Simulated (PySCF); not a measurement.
# LaO radical: EPR parameters, part 2 of 2

PySCF 2.14.0. Atoms count from 0.

## Step 5: EPR parameters: B3LYP/pcH-1 La:dyall-v2z (B3LYP), spin–orbit

The job: settings as JSON, then the geometry in Å.

```
{"job": {"kind": "hepr", "xc": "B3LYP", "basis": {"default": "pcH-1", "La": "dyall-v2z"}, "rel": "so"}, "charge": 0, "multiplicity": 2}
O      0.974878     0.009538    -0.012406
La    -0.957387    -0.038349     0.000275
```

Level: B3LYP/pcH-1 La:dyall-v2z EPR parameters from three collinear SCF solutions, X2C with spin-orbit coupling, screened-nuclear two-electron part, Gaussian nuclei, gas phase.

The log of the run:

```text
spin-free SCF
coarse grid: 14240 points
cycle   1  E = -8567.6019258239  dE = -5.654e-02  |g| = 9.814e-01  |ddm| = 1.607e+00
cycle   2  E = -8559.5886928282  dE =  8.013e+00  |g| = 2.667e+00  |ddm| = 2.514e+00
cycle   3  E = -8567.9238431478  dE = -8.335e+00  |g| = 3.929e-01  |ddm| = 2.499e+00
cycle   4  E = -8568.0163814579  dE = -9.254e-02  |g| = 1.589e-01  |ddm| = 6.186e-01
cycle   5  E = -8568.0222415358  dE = -5.860e-03  |g| = 5.847e-02  |ddm| = 2.274e-01
cycle   6  E = -8568.0236633001  dE = -1.422e-03  |g| = 1.362e-02  |ddm| = 3.684e-02
cycle   7  E = -8568.0237447571  dE = -8.146e-05  |g| = 4.957e-03  |ddm| = 1.389e-02
cycle   8  E = -8568.0237593872  dE = -1.463e-05  |g| = 1.481e-03  |ddm| = 8.534e-03
cycle   9  E = -8568.0237608469  dE = -1.460e-06  |g| = 2.175e-04  |ddm| = 2.803e-03
final grid: 27160 points
cycle  10  E = -8568.0240500550  dE = -2.493e-05  |g| = 4.726e-03  |ddm| = 1.486e-03
cycle  11  E = -8568.0240497309  dE =  3.241e-07  |g| = 1.060e-03  |ddm| = 1.178e-03
cycle  12  E = -8568.0240452541  dE =  4.477e-06  |g| = 3.536e-03  |ddm| = 2.472e-03
cycle  13  E = -8568.0240502127  dE = -4.959e-06  |g| = 7.089e-05  |ddm| = 1.842e-03
cycle  14  E = -8568.0240502241  dE = -1.142e-08  |g| = 3.149e-05  |ddm| = 2.635e-04
cycle  15  E = -8568.0240502471  dE = -2.305e-08  |g| = 1.307e-05  |ddm| = 9.292e-04
cycle  16  E = -8568.0240502496  dE = -2.468e-09  |g| = 4.360e-06  |ddm| = 3.199e-04
converged SCF energy = -8568.0240502496
two-component SCF, magnetisation along principal axis 1
cycle   1  E = -8566.5543991090  dE = -8.567e+03  |FDS-SDF| = 1.624e+02
cycle   2  E = -8570.0401662140  dE = -3.486e+00  |FDS-SDF| = 4.188e-01
cycle   3  E = -8570.0407289338  dE = -5.627e-04  |FDS-SDF| = 1.861e-02
cycle   4  E = -8570.0407303937  dE = -1.460e-06  |FDS-SDF| = 1.045e-02
cycle   5  E = -8570.0407264906  dE =  3.903e-06  |FDS-SDF| = 7.056e-03
cycle   6  E = -8570.0407356248  dE = -9.134e-06  |FDS-SDF| = 1.465e-03
cycle   7  E = -8570.0407360041  dE = -3.793e-07  |FDS-SDF| = 1.221e-04
cycle   8  E = -8570.0407360107  dE = -6.590e-09  |FDS-SDF| = 2.893e-05
converged, E = -8570.0407360107
two-component SCF, magnetisation along principal axis 2
cycle   1  E = -8566.5543991090  dE = -8.567e+03  |FDS-SDF| = 1.624e+02
cycle   2  E = -8570.0401669441  dE = -3.486e+00  |FDS-SDF| = 4.188e-01
cycle   3  E = -8570.0407298093  dE = -5.629e-04  |FDS-SDF| = 1.861e-02
cycle   4  E = -8570.0407312853  dE = -1.476e-06  |FDS-SDF| = 1.046e-02
cycle   5  E = -8570.0407273485  dE =  3.937e-06  |FDS-SDF| = 7.082e-03
cycle   6  E = -8570.0407365575  dE = -9.209e-06  |FDS-SDF| = 1.462e-03
cycle   7  E = -8570.0407369380  dE = -3.804e-07  |FDS-SDF| = 1.233e-04
cycle   8  E = -8570.0407369459  dE = -7.878e-09  |FDS-SDF| = 3.054e-05
converged, E = -8570.0407369459
two-component SCF, magnetisation along principal axis 3
cycle   1  E = -8566.5543991090  dE = -8.567e+03  |FDS-SDF| = 1.624e+02
cycle   2  E = -8570.0401669440  dE = -3.486e+00  |FDS-SDF| = 4.188e-01
cycle   3  E = -8570.0407298091  dE = -5.629e-04  |FDS-SDF| = 1.861e-02
cycle   4  E = -8570.0407312852  dE = -1.476e-06  |FDS-SDF| = 1.046e-02
cycle   5  E = -8570.0407273484  dE =  3.937e-06  |FDS-SDF| = 7.082e-03
cycle   6  E = -8570.0407365574  dE = -9.209e-06  |FDS-SDF| = 1.462e-03
cycle   7  E = -8570.0407369379  dE = -3.804e-07  |FDS-SDF| = 1.233e-04
cycle   8  E = -8570.0407369457  dE = -7.874e-09  |FDS-SDF| = 3.053e-05
converged, E = -8570.0407369457

g tensor 2.00209 2.00209 2.00251   isotropic 2.00223

Hyperfine (MHz)
atom isotope      a_iso        A1        A2        A3
  0    17O      -10.94     -12.29     -10.27     -10.27
  1  139La     4072.23    4047.19    4047.20    4122.29

Field gradients (au) and densities at the nuclei (bohr^-3)
atom        Vxx        Vyy        Vzz        centre      nuclear mean
  0 O      0.1472     0.1473    -0.2946        313.014        313.004
  1 La     1.5617     1.5618    -3.1235     350049.522     335306.745
without picture change
  1 La                          -3.1273                    791164.022
```

Run time: 25 s. Hardware: 1 thread of Intel Xeon 6975P-C, shared host; peak memory 0.7 GiB.

From this job:

| quantity | value |
| --- | --- |
| g(iso) | 2.0022 |

## Step 6: EPR parameters: BHandHLYP/pcH-1 La:dyall-v2z (BHandHLYP), spin–orbit

The job: settings as JSON, then the geometry in Å.

```
{"job": {"kind": "hepr", "xc": "BHandHLYP", "basis": {"default": "pcH-1", "La": "dyall-v2z"}, "rel": "so"}, "charge": 0, "multiplicity": 2}
O      0.974878     0.009538    -0.012406
La    -0.957387    -0.038349     0.000275
```

Method: BHandHLYP/pcH-1 La:dyall-v2z EPR parameters from three collinear SCF solutions, X2C with spin-orbit coupling, screened-nuclear two-electron part, Gaussian nuclei, gas phase.

The log of the run:

```text
spin-free SCF
coarse grid: 14240 points
cycle   1  E = -8567.4735292108  dE = -1.668e-01  |g| = 9.050e-01  |ddm| = 1.530e+00
cycle   2  E = -8561.7913670920  dE =  5.682e+00  |g| = 2.707e+00  |ddm| = 2.265e+00
cycle   3  E = -8567.8190192284  dE = -6.028e+00  |g| = 1.939e-01  |ddm| = 2.121e+00
cycle   4  E = -8567.8467343801  dE = -2.772e-02  |g| = 5.783e-02  |ddm| = 3.461e-01
cycle   5  E = -8567.8479594193  dE = -1.225e-03  |g| = 2.114e-02  |ddm| = 1.025e-01
cycle   6  E = -8567.8482068077  dE = -2.474e-04  |g| = 9.676e-03  |ddm| = 3.530e-02
cycle   7  E = -8567.8482688261  dE = -6.202e-05  |g| = 4.876e-03  |ddm| = 2.029e-02
cycle   8  E = -8567.8482915941  dE = -2.277e-05  |g| = 6.230e-04  |ddm| = 1.723e-02
cycle   9  E = -8567.8482922074  dE = -6.133e-07  |g| = 1.722e-04  |ddm| = 2.745e-03
final grid: 27160 points
cycle  10  E = -8567.8484058367  dE = -1.148e-05  |g| = 2.376e-03  |ddm| = 7.191e-04
cycle  11  E = -8567.8484056350  dE =  2.016e-07  |g| = 8.213e-04  |ddm| = 6.558e-04
cycle  12  E = -8567.8484049527  dE =  6.824e-07  |g| = 1.563e-03  |ddm| = 1.272e-03
cycle  13  E = -8567.8484059026  dE = -9.499e-07  |g| = 2.164e-05  |ddm| = 8.190e-04
cycle  14  E = -8567.8484059046  dE = -2.001e-09  |g| = 1.372e-05  |ddm| = 1.077e-04
converged SCF energy = -8567.8484059046
two-component SCF, magnetisation along principal axis 1
cycle   1  E = -8566.3800659093  dE = -8.566e+03  |FDS-SDF| = 1.622e+02
cycle   2  E = -8569.8578558754  dE = -3.478e+00  |FDS-SDF| = 1.002e+00
cycle   3  E = -8569.8608045176  dE = -2.949e-03  |FDS-SDF| = 3.164e-02
cycle   4  E = -8569.8608492020  dE = -4.468e-05  |FDS-SDF| = 5.906e-03
cycle   5  E = -8569.8608521304  dE = -2.928e-06  |FDS-SDF| = 2.445e-03
cycle   6  E = -8569.8608528672  dE = -7.368e-07  |FDS-SDF| = 1.519e-03
cycle   7  E = -8569.8608534328  dE = -5.656e-07  |FDS-SDF| = 4.048e-04
cycle   8  E = -8569.8608536950  dE = -2.621e-07  |FDS-SDF| = 1.817e-04
cycle   9  E = -8569.8608538115  dE = -1.166e-07  |FDS-SDF| = 8.763e-05
cycle  10  E = -8569.8608538421  dE = -3.054e-08  |FDS-SDF| = 3.692e-05
cycle  11  E = -8569.8608538469  dE = -4.831e-09  |FDS-SDF| = 1.359e-05
converged, E = -8569.8608538469
two-component SCF, magnetisation along principal axis 2
cycle   1  E = -8566.3800659093  dE = -8.566e+03  |FDS-SDF| = 1.622e+02
cycle   2  E = -8569.8578559536  dE = -3.478e+00  |FDS-SDF| = 1.002e+00
cycle   3  E = -8569.8608043046  dE = -2.948e-03  |FDS-SDF| = 3.164e-02
cycle   4  E = -8569.8608488228  dE = -4.452e-05  |FDS-SDF| = 5.904e-03
cycle   5  E = -8569.8608516832  dE = -2.860e-06  |FDS-SDF| = 2.444e-03
cycle   6  E = -8569.8608523823  dE = -6.991e-07  |FDS-SDF| = 1.517e-03
cycle   7  E = -8569.8608529340  dE = -5.517e-07  |FDS-SDF| = 3.970e-04
cycle   8  E = -8569.8608531713  dE = -2.373e-07  |FDS-SDF| = 1.736e-04
cycle   9  E = -8569.8608532721  dE = -1.008e-07  |FDS-SDF| = 8.211e-05
cycle  10  E = -8569.8608532978  dE = -2.569e-08  |FDS-SDF| = 3.432e-05
converged, E = -8569.8608532978
two-component SCF, magnetisation along principal axis 3
cycle   1  E = -8566.3800659093  dE = -8.566e+03  |FDS-SDF| = 1.622e+02
cycle   2  E = -8569.8578559536  dE = -3.478e+00  |FDS-SDF| = 1.002e+00
cycle   3  E = -8569.8608043046  dE = -2.948e-03  |FDS-SDF| = 3.164e-02
cycle   4  E = -8569.8608488228  dE = -4.452e-05  |FDS-SDF| = 5.904e-03
cycle   5  E = -8569.8608516832  dE = -2.860e-06  |FDS-SDF| = 2.444e-03
cycle   6  E = -8569.8608523822  dE = -6.990e-07  |FDS-SDF| = 1.517e-03
cycle   7  E = -8569.8608529339  dE = -5.517e-07  |FDS-SDF| = 3.970e-04
cycle   8  E = -8569.8608531712  dE = -2.373e-07  |FDS-SDF| = 1.736e-04
cycle   9  E = -8569.8608532721  dE = -1.008e-07  |FDS-SDF| = 8.211e-05
cycle  10  E = -8569.8608532978  dE = -2.570e-08  |FDS-SDF| = 3.432e-05
converged, E = -8569.8608532978

g tensor 2.00212 2.00212 2.00225   isotropic 2.00216

Hyperfine (MHz)
atom isotope      a_iso        A1        A2        A3
  0    17O       -9.70     -10.65      -9.23      -9.23
  1  139La     3963.70    3931.96    3931.96    4027.18

Field gradients (au) and densities at the nuclei (bohr^-3)
atom        Vxx        Vyy        Vzz        centre      nuclear mean
  0 O      0.1488     0.1488    -0.2976        312.697        312.686
  1 La     1.4133     1.4133    -2.8267     349523.618     334861.428
without picture change
  1 La                          -2.7939                    790166.904
```

It took 29 s on 1 thread of Intel Xeon 6975P-C, shared host; peak memory 0.7 GiB.

Key values:

| quantity | value |
| --- | --- |
| g(iso) | 2.0022 |

## Step 7: Outcome

What follows sums up all 2 parts.

| quantity | value |
| --- | --- |
| point group | Cinfv |
| rotational constants (main isotopes) | 9.43, 9.43 GHz |
| g(iso) (step 3, BP86/pcH-1 La:dyall-v2z (BP86), spin–orbit) | 2.0013 |
| a(iso) (step 3, BP86/pcH-1 La:dyall-v2z (BP86), spin–orbit) | 139La La1 4087.1, 17O O0 -11.1 MHz |
| g(iso) (step 4, PBE/pcH-1 La:dyall-v2z (PBE), spin–orbit) | 2.0011 |
| a(iso) (step 4, PBE/pcH-1 La:dyall-v2z (PBE), spin–orbit) | 139La La1 3956.6, 17O O0 -9.9 MHz |
| g(iso) (step 5, B3LYP/pcH-1 La:dyall-v2z (B3LYP), spin–orbit) | 2.0022 |
| a(iso) (step 5, B3LYP/pcH-1 La:dyall-v2z (B3LYP), spin–orbit) | 139La La1 4072.2, 17O O0 -10.9 MHz |
| g(iso) (step 6, BHandHLYP/pcH-1 La:dyall-v2z (BHandHLYP), spin–orbit) | 2.0022 |
| a(iso) (step 6, BHandHLYP/pcH-1 La:dyall-v2z (BHandHLYP), spin–orbit) | 139La La1 3963.7, 17O O0 -9.7 MHz |

What this shows: The optimisation took 4 steps and gained 0.190 eV; among the close pairs (by a distance rule), O0–La1 changed most, from 2.048 to 1.933 Å.

Measured a(iso) of 139La: 3751 MHz (Ne matrix; Aldegunde, Hutson, Hyperfine structure of 2Sigma molecules containing alkaline-earth atoms, arXiv:1711.09467); step 3, BP86/pcH-1 La:dyall-v2z (BP86), spin–orbit gives 4087 MHz.

Measured a(iso) of 139La: 3632 MHz (gas; Aldegunde, Hutson, Hyperfine structure of 2Sigma molecules containing alkaline-earth atoms, arXiv:1711.09467); step 3, BP86/pcH-1 La:dyall-v2z (BP86), spin–orbit gives 4087 MHz.

Measured a(iso) of 139La: 3751 MHz (Ne matrix; Aldegunde, Hutson, Hyperfine structure of 2Sigma molecules containing alkaline-earth atoms, arXiv:1711.09467); step 4, PBE/pcH-1 La:dyall-v2z (PBE), spin–orbit gives 3957 MHz.

Measured a(iso) of 139La: 3632 MHz (gas; Aldegunde, Hutson, Hyperfine structure of 2Sigma molecules containing alkaline-earth atoms, arXiv:1711.09467); step 4, PBE/pcH-1 La:dyall-v2z (PBE), spin–orbit gives 3957 MHz.

Measured a(iso) of 139La: 3751 MHz (Ne matrix; Aldegunde, Hutson, Hyperfine structure of 2Sigma molecules containing alkaline-earth atoms, arXiv:1711.09467); step 5, B3LYP/pcH-1 La:dyall-v2z (B3LYP), spin–orbit gives 4072 MHz.

Measured a(iso) of 139La: 3632 MHz (gas; Aldegunde, Hutson, Hyperfine structure of 2Sigma molecules containing alkaline-earth atoms, arXiv:1711.09467); step 5, B3LYP/pcH-1 La:dyall-v2z (B3LYP), spin–orbit gives 4072 MHz.

Measured a(iso) of 139La: 3751 MHz (Ne matrix; Aldegunde, Hutson, Hyperfine structure of 2Sigma molecules containing alkaline-earth atoms, arXiv:1711.09467); step 6, BHandHLYP/pcH-1 La:dyall-v2z (BHandHLYP), spin–orbit gives 3964 MHz.

Measured a(iso) of 139La: 3632 MHz (gas; Aldegunde, Hutson, Hyperfine structure of 2Sigma molecules containing alkaline-earth atoms, arXiv:1711.09467); step 6, BHandHLYP/pcH-1 La:dyall-v2z (BHandHLYP), spin–orbit gives 3964 MHz.
